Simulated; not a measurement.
# RuNH (singlet): wB97M-V, B2PLYP, RKS PBE0, RPA-PBE over vertical spin and charge gaps and displaced geometries, def2-SVP

How well do these functionals follow the top wave-function level for RuNH (singlet) over vertical spin and charge gaps and displaced geometries?

Program: an electronic-structure code, Gaussian basis. Level of theory: def2-SVP, all electrons in the functionals, frozen cores in the correlation of double hybrids and RPA. These are calculated values, not measurements.

Plan: wB97M-V, B2PLYP, RKS PBE0, RPA-PBE, at charge 0, singlet; charge 0, triplet; charge 1, doublet; displaced geometry v1; displaced geometry v2 (not every functional at every point).

11 further runs of the same task are left out: 5 that didn't finish, 6 set aside as unsound or not needed.

## 1. The system

The geometry is a PBE0/def2-TZVP stationary point (not a proven minimum). No spin-orbit coupling is included. Elements past krypton take def2 core potentials.

3 atoms, charge 0, spin multiplicity 1.

Atoms are counted from 1 here; the program's logs count them from 0.

Bond lengths: Ru1–N2 1.639 Å, N2–H3 1.031 Å. Angles: Ru1–N2–H3 149.8°.

No dispersion term is added; wB97M-V holds VV10 nonlocal correlation.

The geometry shown and the zero of energy belong to the point charge 0, singlet. The yardstick, UCCSD(T), and other wave-function levels (R restricted, U unrestricted, valence and pair active spaces) come from earlier runs.

## 2. wB97M-V, charge 0, singlet

in.yaml

```yaml
crystal:
  periodic: [false, false, false]
  atoms:
    - {symbol: Ru, position_ang: [0.000000, -0.096028, 1.397129]}
    - {symbol: N, position_ang: [0.000000, -0.186431, -0.239279]}
    - {symbol: H, position_ang: [0.000000, 0.282460, -1.157849]}
basis:
  gaussian: {orbitals: def2-SVP}
magnetization: {spin_polarized: true, initial_magnetization: 0}
hamiltonian: {xc: {name: wB97M-V}}
output: {orbitals: {seedname: orbitals}}
```

Run with:

```sh
dft run in.yaml --threads 1 --pin off --events-out ev --progress --plain --max-ram 2393MiB
```

The program printed (excerpt; [...] marks lines left out):

```text
Functional definition: wB97M-V
  name "wB97M-V"
  cite "Mardirossian & Head-Gordon, J. Chem. Phys. 144, 214110 (2016) doi:10.1063/1.4952647"
  cite "Becke, J. Chem. Phys. 107, 8554 (1997) doi:10.1063/1.475007"
  cite "Vydrov & Van Voorhis, J. Chem. Phys. 133, 244103 (2010) doi:10.1063/1.3521275"
  # Of w^i u^j: cxij and so on, Table III.
[...]
  gx(w, u) = 1 - cx + cx01*u + cx10*w
  gss(w, u) = css00 + css04*u^4 + css10*w + css20*w^2 + css43*w^4*u^3
  gos(w, u) = cos00 + cos10*w + (cos20 + cos21*u)*w^2 + (cos60 + cos61*u)*w^6
[...]
      + integral(e_c_pw_mod_opposite_spin*gos(b97_w_opposite, b97_u_opposite)) + vv10(b, c)
529 factors; integrals over basis functions are off by at most 1.1e-3 eV
130 factors; integrals over basis functions are off by at most 1.8e-5 eV
[...]
mean field -4080.04323483 eV, -149.9388233274 hartree, gradient 5.9e-6 eV, S^2 0.481358; 8 other end points of the search recorded, 0 dependent functions left out
reference -4080.04327670 eV, -149.9388248662 hartree; 12, 12 occupied and 38, 38 virtual orbitals, 529 factors
Total energy: -4080.04327670 eV, -149.9388248662 hartree
```

Run time: 2.5 min. Hardware: 1 thread of AMD EPYC, shared host; peak memory 0.25 GiB.

From the report: ⟨S²⟩ of the determinant 0.481 (pure singlet: 0.00).

## 3. wB97M-V, charge 0, triplet

Changes to in.yaml since step 2:

```diff
@@ -8,4 +8,4 @@
   gaussian: {orbitals: def2-SVP}
-magnetization: {spin_polarized: true, initial_magnetization: 0}
+magnetization: {spin_polarized: true, initial_magnetization: 2}
 hamiltonian: {xc: {name: wB97M-V}}
-output: {orbitals: {seedname: orbitals}}
+output: {forces: true, orbitals: {seedname: orbitals}}
```

Launched as before.

The program printed (excerpt; [...] marks lines left out):

```text
Functional definition: wB97M-V
  name "wB97M-V"
  cite "Mardirossian & Head-Gordon, J. Chem. Phys. 144, 214110 (2016) doi:10.1063/1.4952647"
  cite "Becke, J. Chem. Phys. 107, 8554 (1997) doi:10.1063/1.475007"
  cite "Vydrov & Van Voorhis, J. Chem. Phys. 133, 244103 (2010) doi:10.1063/1.3521275"
  # Of w^i u^j: cxij and so on, Table III.
[...]
  gx(w, u) = 1 - cx + cx01*u + cx10*w
  gss(w, u) = css00 + css04*u^4 + css10*w + css20*w^2 + css43*w^4*u^3
  gos(w, u) = cos00 + cos10*w + (cos20 + cos21*u)*w^2 + (cos60 + cos61*u)*w^6
[...]
      + integral(e_c_pw_mod_opposite_spin*gos(b97_w_opposite, b97_u_opposite)) + vv10(b, c)
529 factors; integrals over basis functions are off by at most 1.1e-3 eV
130 factors; integrals over basis functions are off by at most 1.8e-5 eV
[...]
mean field -4080.11112612 eV, -149.9413182861 hartree, gradient 6.2e-6 eV, S^2 2.041815; 3 other end points of the search recorded, 0 dependent functions left out
[...]
reference -4080.11116694 eV, -149.9413197864 hartree; 13, 11 occupied and 37, 39 virtual orbitals, 529 factors
Total energy: -4080.11116694 eV, -149.9413197864 hartree
Atom 0 at     0.000000    -0.096028     1.397129 Å, force    -0.000000     0.327039     2.637414 eV/Å
Atom 1 at     0.000000    -0.186431    -0.239279 Å, force     0.000000    -0.563412    -2.807211 eV/Å
Atom 2 at     0.000000     0.282460    -1.157849 Å, force    -0.000000     0.236372     0.169796 eV/Å
Dipole moment:     0.000000     0.137842     0.252433 e Å
```

Run time: 56 s. Hardware: 1 thread of AMD EPYC, shared host; peak memory 0.25 GiB.

From the report: ⟨S²⟩ of the determinant 2.042 (pure triplet: 2.00).

From charge 0, singlet: -0.068 eV.

## 4. wB97M-V, charge 1, doublet

Changes to in.yaml since step 3:

```diff
@@ -8,4 +8,5 @@
   gaussian: {orbitals: def2-SVP}
-magnetization: {spin_polarized: true, initial_magnetization: 2}
+total_charge: 1
+magnetization: {spin_polarized: true, initial_magnetization: 1}
 hamiltonian: {xc: {name: wB97M-V}}
-output: {forces: true, orbitals: {seedname: orbitals}}
+output: {orbitals: {seedname: orbitals}}
```

Same command.

The program printed (excerpt; [...] marks lines left out):

```text
Functional definition: wB97M-V
  name "wB97M-V"
  cite "Mardirossian & Head-Gordon, J. Chem. Phys. 144, 214110 (2016) doi:10.1063/1.4952647"
  cite "Becke, J. Chem. Phys. 107, 8554 (1997) doi:10.1063/1.475007"
  cite "Vydrov & Van Voorhis, J. Chem. Phys. 133, 244103 (2010) doi:10.1063/1.3521275"
  # Of w^i u^j: cxij and so on, Table III.
[...]
  gx(w, u) = 1 - cx + cx01*u + cx10*w
  gss(w, u) = css00 + css04*u^4 + css10*w + css20*w^2 + css43*w^4*u^3
  gos(w, u) = cos00 + cos10*w + (cos20 + cos21*u)*w^2 + (cos60 + cos61*u)*w^6
[...]
      + integral(e_c_pw_mod_opposite_spin*gos(b97_w_opposite, b97_u_opposite)) + vv10(b, c)
529 factors; integrals over basis functions are off by at most 1.1e-3 eV
130 factors; integrals over basis functions are off by at most 1.8e-5 eV
[...]
mean field -4072.81490703 eV, -149.6731871803 hartree, gradient 8.7e-6 eV, S^2 0.762565; 5 other end points of the search recorded, 0 dependent functions left out
reference -4072.81496097 eV, -149.6731891623 hartree; 12, 11 occupied and 38, 39 virtual orbitals, 529 factors
Total energy: -4072.81496097 eV, -149.6731891623 hartree
```

Wall time 50 s (1 thread of AMD EPYC, shared host).

From the report: ⟨S²⟩ of the determinant 0.763 (pure doublet: 0.75).

From charge 0, singlet: +7.228 eV.

## 5. wB97M-V, displaced geometry v1

in.yaml

```yaml
crystal:
  periodic: [false, false, false]
  atoms:
    - {symbol: Ru, position_ang: [-0.015433, -0.105037, 1.418768]}
    - {symbol: N, position_ang: [-0.016266, -0.211582, -0.228793]}
    - {symbol: H, position_ang: [0.031698, 0.316619, -1.189976]}
basis:
  gaussian: {orbitals: def2-SVP}
magnetization: {spin_polarized: true, initial_magnetization: 0}
hamiltonian: {xc: {name: wB97M-V}}
output: {forces: true, orbitals: {seedname: orbitals}}
```

The command is unchanged.

The program printed (excerpt; [...] marks lines left out):

```text
Functional definition: wB97M-V
  name "wB97M-V"
  cite "Mardirossian & Head-Gordon, J. Chem. Phys. 144, 214110 (2016) doi:10.1063/1.4952647"
  cite "Becke, J. Chem. Phys. 107, 8554 (1997) doi:10.1063/1.475007"
  cite "Vydrov & Van Voorhis, J. Chem. Phys. 133, 244103 (2010) doi:10.1063/1.3521275"
  # Of w^i u^j: cxij and so on, Table III.
[...]
  gx(w, u) = 1 - cx + cx01*u + cx10*w
  gss(w, u) = css00 + css04*u^4 + css10*w + css20*w^2 + css43*w^4*u^3
  gos(w, u) = cos00 + cos10*w + (cos20 + cos21*u)*w^2 + (cos60 + cos61*u)*w^6
[...]
      + integral(e_c_pw_mod_opposite_spin*gos(b97_w_opposite, b97_u_opposite)) + vv10(b, c)
529 factors; integrals over basis functions are off by at most 1.1e-3 eV
130 factors; integrals over basis functions are off by at most 1.8e-5 eV
[...]
mean field -4079.98881113 eV, -149.9368232934 hartree, gradient 3.2e-8 eV, S^2 0.495727; 8 other end points of the search recorded, 0 dependent functions left out
[...]
reference -4079.98885289 eV, -149.9368248281 hartree; 12, 12 occupied and 38, 38 virtual orbitals, 529 factors
Total energy: -4079.98885289 eV, -149.9368248281 hartree
Atom 0 at    -0.015433    -0.105037     1.418768 Å, force     0.009226     0.130556     0.310013 eV/Å
Atom 1 at    -0.016266    -0.211582    -0.228793 Å, force     0.067033     0.691013    -2.149740 eV/Å
Atom 2 at     0.031698     0.316619    -1.189976 Å, force    -0.076259    -0.821569     1.839727 eV/Å
Dipole moment:     0.026574     0.346550     0.388900 e Å
```

It took 2.1 min on 1 thread of AMD EPYC, shared host; peak memory 0.25 GiB.

From the report: ⟨S²⟩ of the determinant 0.496 (pure singlet: 0.00).

From charge 0, singlet: +0.054 eV.

## 6. wB97M-V, displaced geometry v2

in.yaml

```yaml
crystal:
  periodic: [false, false, false]
  atoms:
    - {symbol: Ru, position_ang: [0.084376, -0.090803, 1.392126]}
    - {symbol: N, position_ang: [-0.080498, -0.172832, -0.232688]}
    - {symbol: H, position_ang: [-0.003878, 0.263635, -1.159438]}
basis:
  gaussian: {orbitals: def2-SVP}
magnetization: {spin_polarized: true, initial_magnetization: 0}
hamiltonian: {xc: {name: wB97M-V}}
output: {orbitals: {seedname: orbitals}}
```

Launched as before.

The program printed (excerpt; [...] marks lines left out):

```text
Functional definition: wB97M-V
  name "wB97M-V"
  cite "Mardirossian & Head-Gordon, J. Chem. Phys. 144, 214110 (2016) doi:10.1063/1.4952647"
  cite "Becke, J. Chem. Phys. 107, 8554 (1997) doi:10.1063/1.475007"
  cite "Vydrov & Van Voorhis, J. Chem. Phys. 133, 244103 (2010) doi:10.1063/1.3521275"
  # Of w^i u^j: cxij and so on, Table III.
[...]
  gx(w, u) = 1 - cx + cx01*u + cx10*w
  gss(w, u) = css00 + css04*u^4 + css10*w + css20*w^2 + css43*w^4*u^3
  gos(w, u) = cos00 + cos10*w + (cos20 + cos21*u)*w^2 + (cos60 + cos61*u)*w^6
[...]
      + integral(e_c_pw_mod_opposite_spin*gos(b97_w_opposite, b97_u_opposite)) + vv10(b, c)
529 factors; integrals over basis functions are off by at most 1.1e-3 eV
130 factors; integrals over basis functions are off by at most 1.8e-5 eV
[...]
mean field -4080.03781770 eV, -149.9386242516 hartree, gradient 4.8e-6 eV, S^2 0.473675; 8 other end points of the search recorded, 0 dependent functions left out
reference -4080.03785956 eV, -149.9386257899 hartree; 12, 12 occupied and 38, 38 virtual orbitals, 529 factors
Total energy: -4080.03785956 eV, -149.9386257899 hartree
```

Run time: 2 min. Hardware: 1 thread of AMD EPYC, shared host; peak memory 0.25 GiB.

From the report: ⟨S²⟩ of the determinant 0.474 (pure singlet: 0.00).

From charge 0, singlet: +0.005 eV.

## 7. B2PLYP, charge 0, singlet

in.yaml

```yaml
crystal:
  periodic: [false, false, false]
  atoms:
    - {symbol: Ru, position_ang: [0.000000, -0.096028, 1.397129]}
    - {symbol: N, position_ang: [0.000000, -0.186431, -0.239279]}
    - {symbol: H, position_ang: [0.000000, 0.282460, -1.157849]}
basis:
  gaussian: {orbitals: def2-SVP}
magnetization: {spin_polarized: true, initial_magnetization: 0}
hamiltonian: {xc: {name: B2PLYP}}
correlation: {electrons: outside_noble_gas}
```

The command is unchanged.

The program printed (excerpt; [...] marks lines left out):

```text
Functional definition: B2PLYP
  name "B2PLYP"
  cite "Grimme, J. Chem. Phys. 124, 034108 (2006) doi:10.1063/1.2148954"
  cite "Becke, Phys. Rev. A 38, 3098 (1988) doi:10.1103/PhysRevA.38.3098"
  cite "Lee, Yang & Parr, Phys. Rev. B 37, 785 (1988) doi:10.1103/PhysRevB.37.785"
[...]
529 factors; integrals over basis functions are off by at most 1.1e-3 eV
[...]
mean field -4072.28294400 eV, -149.6536378994 hartree, gradient 1.9e-8 eV, S^2 1.367841; 18 other end points of the search recorded, 0 dependent functions left out
5 core orbitals not correlated: weight in the atoms' cores, before any rotation towards them, 0.996 or more for the frozen orbitals, at most 0.002 for the correlated occupied ones
reference -4072.28306192 eV, -149.6536422328 hartree; 7, 7 occupied and 38, 38 virtual orbitals, 529 factors
second order -14.28361773 eV of doubles, -0.00000000 eV of singles
Total energy: -4076.13963870 eV, -149.7953688157 hartree
```

Run time: 4 min. Hardware: 1 thread of AMD EPYC, shared host.

From the report: ⟨S²⟩ of the determinant 1.368 (pure singlet: 0.00). The determinant is far from a pure spin state, so its energy mixes those of several spin states (harmless only where they are near-degenerate, as at dissociation).

## 8. B2PLYP, charge 0, triplet

Changes to in.yaml since step 7:

```diff
@@ -8,3 +8,3 @@
   gaussian: {orbitals: def2-SVP}
-magnetization: {spin_polarized: true, initial_magnetization: 0}
+magnetization: {spin_polarized: true, initial_magnetization: 2}
 hamiltonian: {xc: {name: B2PLYP}}
```

Same command.

The program printed (excerpt; [...] marks lines left out):

```text
Functional definition: B2PLYP
  name "B2PLYP"
  cite "Grimme, J. Chem. Phys. 124, 034108 (2006) doi:10.1063/1.2148954"
  cite "Becke, Phys. Rev. A 38, 3098 (1988) doi:10.1103/PhysRevA.38.3098"
  cite "Lee, Yang & Parr, Phys. Rev. B 37, 785 (1988) doi:10.1103/PhysRevB.37.785"
[...]
529 factors; integrals over basis functions are off by at most 1.1e-3 eV
[...]
mean field -4072.55468408 eV, -149.6636241632 hartree, gradient 2.7e-6 eV, S^2 2.261369; 6 other end points of the search recorded, 0 dependent functions left out
5 core orbitals not correlated: weight in the atoms' cores, before any rotation towards them, 0.995 or more for the frozen orbitals, at most 0.002 for the correlated occupied ones
reference -4072.55480076 eV, -149.6636284513 hartree; 8, 6 occupied and 37, 39 virtual orbitals, 529 factors
second order -13.41846397 eV of doubles, -0.00000000 eV of singles
Total energy: -4076.17778603 eV, -149.7967707042 hartree
```

It took 21 s on 1 thread of AMD EPYC, shared host.

From the report: ⟨S²⟩ of the determinant 2.261 (pure triplet: 2.00).

From charge 0, singlet: -0.038 eV.

## 9. B2PLYP, charge 1, doublet

Changes to in.yaml since step 8:

```diff
@@ -8,3 +8,4 @@
   gaussian: {orbitals: def2-SVP}
-magnetization: {spin_polarized: true, initial_magnetization: 2}
+total_charge: 1
+magnetization: {spin_polarized: true, initial_magnetization: 1}
 hamiltonian: {xc: {name: B2PLYP}}
```

Same command.

The program printed (excerpt; [...] marks lines left out):

```text
Functional definition: B2PLYP
  name "B2PLYP"
  cite "Grimme, J. Chem. Phys. 124, 034108 (2006) doi:10.1063/1.2148954"
  cite "Becke, Phys. Rev. A 38, 3098 (1988) doi:10.1103/PhysRevA.38.3098"
  cite "Lee, Yang & Parr, Phys. Rev. B 37, 785 (1988) doi:10.1103/PhysRevB.37.785"
[...]
529 factors; integrals over basis functions are off by at most 1.1e-3 eV
[...]
mean field -4065.42666042 eV, -149.4016741253 hartree, gradient 6.4e-9 eV, S^2 1.772289; 21 other end points of the search recorded, 0 dependent functions left out
5 core orbitals not correlated: weight in the atoms' cores, before any rotation towards them, 0.995 or more for the frozen orbitals, at most 0.002 for the correlated occupied ones
reference -4065.42678757 eV, -149.4016787979 hartree; 7, 6 occupied and 38, 39 virtual orbitals, 529 factors
second order -11.74493423 eV of doubles, -0.00000000 eV of singles
Total energy: -4068.59791981 eV, -149.5182157583 hartree
```

It took 2.4 min on 1 thread of AMD EPYC, shared host.

From the report: ⟨S²⟩ of the determinant 1.772 (pure doublet: 0.75). The determinant is far from a pure spin state, so its energy mixes those of several spin states (harmless only where they are near-degenerate, as at dissociation).

From charge 0, singlet: +7.542 eV.

## 10. B2PLYP, displaced geometry v1

in.yaml

```yaml
crystal:
  periodic: [false, false, false]
  atoms:
    - {symbol: Ru, position_ang: [-0.015433, -0.105037, 1.418768]}
    - {symbol: N, position_ang: [-0.016266, -0.211582, -0.228793]}
    - {symbol: H, position_ang: [0.031698, 0.316619, -1.189976]}
basis:
  gaussian: {orbitals: def2-SVP}
magnetization: {spin_polarized: true, initial_magnetization: 0}
hamiltonian: {xc: {name: B2PLYP}}
correlation: {electrons: outside_noble_gas}
```

The command is unchanged.

The program printed (excerpt; [...] marks lines left out):

```text
Functional definition: B2PLYP
  name "B2PLYP"
  cite "Grimme, J. Chem. Phys. 124, 034108 (2006) doi:10.1063/1.2148954"
  cite "Becke, Phys. Rev. A 38, 3098 (1988) doi:10.1103/PhysRevA.38.3098"
  cite "Lee, Yang & Parr, Phys. Rev. B 37, 785 (1988) doi:10.1103/PhysRevB.37.785"
[...]
529 factors; integrals over basis functions are off by at most 1.1e-3 eV
[...]
mean field -4072.21265580 eV, -149.6510548558 hartree, gradient 3.3e-8 eV, S^2 1.405711; 17 other end points of the search recorded, 0 dependent functions left out
5 core orbitals not correlated: weight in the atoms' cores, before any rotation towards them, 0.996 or more for the frozen orbitals, at most 0.002 for the correlated occupied ones
reference -4072.21277484 eV, -149.6510592303 hartree; 7, 7 occupied and 38, 38 virtual orbitals, 529 factors
second order -14.21035039 eV of doubles, -0.00000000 eV of singles
Total energy: -4076.04956944 eV, -149.7920588314 hartree
```

It took 1.7 min on 1 thread of AMD EPYC, shared host.

From the report: ⟨S²⟩ of the determinant 1.406 (pure singlet: 0.00). The determinant is far from a pure spin state, so its energy mixes those of several spin states (harmless only where they are near-degenerate, as at dissociation).

From charge 0, singlet: +0.090 eV.

## 11. B2PLYP, displaced geometry v2

in.yaml

```yaml
crystal:
  periodic: [false, false, false]
  atoms:
    - {symbol: Ru, position_ang: [0.084376, -0.090803, 1.392126]}
    - {symbol: N, position_ang: [-0.080498, -0.172832, -0.232688]}
    - {symbol: H, position_ang: [-0.003878, 0.263635, -1.159438]}
basis:
  gaussian: {orbitals: def2-SVP}
magnetization: {spin_polarized: true, initial_magnetization: 0}
hamiltonian: {xc: {name: B2PLYP}}
correlation: {electrons: outside_noble_gas}
```

Same command.

The program printed (excerpt; [...] marks lines left out):

```text
Functional definition: B2PLYP
  name "B2PLYP"
  cite "Grimme, J. Chem. Phys. 124, 034108 (2006) doi:10.1063/1.2148954"
  cite "Becke, Phys. Rev. A 38, 3098 (1988) doi:10.1103/PhysRevA.38.3098"
  cite "Lee, Yang & Parr, Phys. Rev. B 37, 785 (1988) doi:10.1103/PhysRevB.37.785"
[...]
529 factors; integrals over basis functions are off by at most 1.1e-3 eV
[...]
mean field -4072.27393562 eV, -149.6533068477 hartree, gradient 9.0e-9 eV, S^2 1.345486; 18 other end points of the search recorded, 0 dependent functions left out
5 core orbitals not correlated: weight in the atoms' cores, before any rotation towards them, 0.996 or more for the frozen orbitals, at most 0.002 for the correlated occupied ones
reference -4072.27405352 eV, -149.6533111805 hartree; 7, 7 occupied and 38, 38 virtual orbitals, 529 factors
second order -14.35880321 eV of doubles, -0.00000000 eV of singles
Total energy: -4076.15093039 eV, -149.7957837775 hartree
```

Wall time 3.5 min (1 thread of AMD EPYC, shared host).

From the report: ⟨S²⟩ of the determinant 1.345 (pure singlet: 0.00). The determinant is far from a pure spin state, so its energy mixes those of several spin states (harmless only where they are near-degenerate, as at dissociation).

From charge 0, singlet: -0.011 eV.

## 12. RKS PBE0, charge 0, singlet

in.yaml

```yaml
crystal:
  periodic: [false, false, false]
  atoms:
    - {symbol: Ru, position_ang: [0.000000, -0.096028, 1.397129]}
    - {symbol: N, position_ang: [0.000000, -0.186431, -0.239279]}
    - {symbol: H, position_ang: [0.000000, 0.282460, -1.157849]}
basis:
  gaussian: {orbitals: def2-SVP}
hamiltonian: {xc: {name: PBE0}}
```

The command is unchanged.

The program printed:

```text
Functional definition: PBE0
  name "PBE0"
  cite "Adamo & Barone, J. Chem. Phys. 110, 6158 (1999) doi:10.1063/1.478522"
  cite "Perdew, Burke & Ernzerhof, Phys. Rev. Lett. 77, 3865 (1996) doi:10.1103/PhysRevLett.77.3865"
  parent pbe
  parameter a = 0.25
  parameter kappa = 0.804
  parameter beta = 0.06672455060314922
  exchange = (1 - a)*pbe_x(kappa = kappa, mu = beta*pi^2/3) + a*exact_x
  correlation = pbe_c(beta = beta)
569 factors; their error is unknown
mean field evaluation 1: about -4076.7055 eV, gradient 4.3e1 eV
mean field evaluation 2: about -4069.3070 eV, gradient 7.1e1 eV
mean field evaluation 4: about -4080.2909 eV, gradient 1.7e1 eV
mean field evaluation 8: about -4080.8925 eV, gradient 1.1e-1 eV
mean field evaluation 16: about -4080.9434 eV, gradient 2.3e-3 eV
mean field evaluation 32: about -4079.2597 eV, gradient 1.9e1 eV
mean field -4080.94342863 eV, -149.9719048394 hartree, gradient 2.9e-5 eV, S^2 0.000000; 3 other end points of the search recorded, 0 dependent functions left out
reference -4080.94345578 eV, -149.9719058371 hartree; 12, 12 occupied and 38, 38 virtual orbitals, 569 factors
Total energy: -4080.94345578 eV, -149.9719058371 hartree
```

Wall time 3.3 s (1 thread of AMD EPYC, shared host).

(Part 1 of 2 ends here.)
